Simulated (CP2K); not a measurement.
Si under changes of volume

One of the cells (20.165 Å³/atom); the others are scaled copies at fixed shape and fractional positions:

```
Si
1.0
     3.84928    0.00000    0.00000
     1.92464    3.33357    0.00000
     1.92464    1.11119    3.14292
Si
2
Cartesian
  3.8493 2.2224 1.5715
  5.7739 3.3336 2.3572
```

- Program: CP2K 2026.2
- Functional: LDA
- Potentials or basis: GTH_POTENTIALS Si GTH-PADE-q4; TZVP-MOLOPT-PBE-GTH basis
- Density cutoff: 6123 eV
- k mesh: 8 × 8 × 8
- Occupations: fermi-dirac, width 0.05 eV
- Spin: no spin polarisation

```tsv
volume (Å³/atom)	energy over the lowest point (meV/atom)	pressure (GPa)	gap on the mesh (eV)
18.955	5.02	3.1	0.54
19.358	0.00	0.9	0.58
19.761	0.20	-1.0	0.61
20.165	5.07	-2.8	0.65
20.568	14.16	-4.4	0.68
20.971	?	?	?
21.375	43.20	-7.1	0.74
```

Task: What does the run at 20.971 Å³/atom give?

Result: Energy over the lowest point 26.98 meV/atom; pressure -5.8 GPa; gap on the mesh 0.71 eV.

Worked out: A Birch-Murnaghan fit of order 3 (a polynomial in V^(-2/3)) to the other rows has its minimum at 19.54 Å³/atom with B0 = V·E''(V) = 96 GPa and B' = 4.3. It gives 26.97 meV/atom at 20.971 Å³/atom, against the run's 26.98, and -dE/dV = -5.8 GPa, against -5.8. A straight line through the other rows of the gap, of slope 1.66 eV per unit of ln V, gives 0.71 eV, against the run's 0.71.

Energies are extrapolated to zero smearing.

Caveats: the basis of atomic orbitals isn't converged, which shifts pressures, moduli and gaps.

A mesh can miss the band edges.

Timing: 7 timed runs behind this (LDA single point; inputs of 2 atoms) took 18 to 20 s of wall time each (median 18 s), on 2 threads of Arm Neoverse V1. Launch command: `OMP_NUM_THREADS=2 cp2k.psmp -i si_eos.inp -o si_eos.out`. The hosts were shared, so the times are rough.
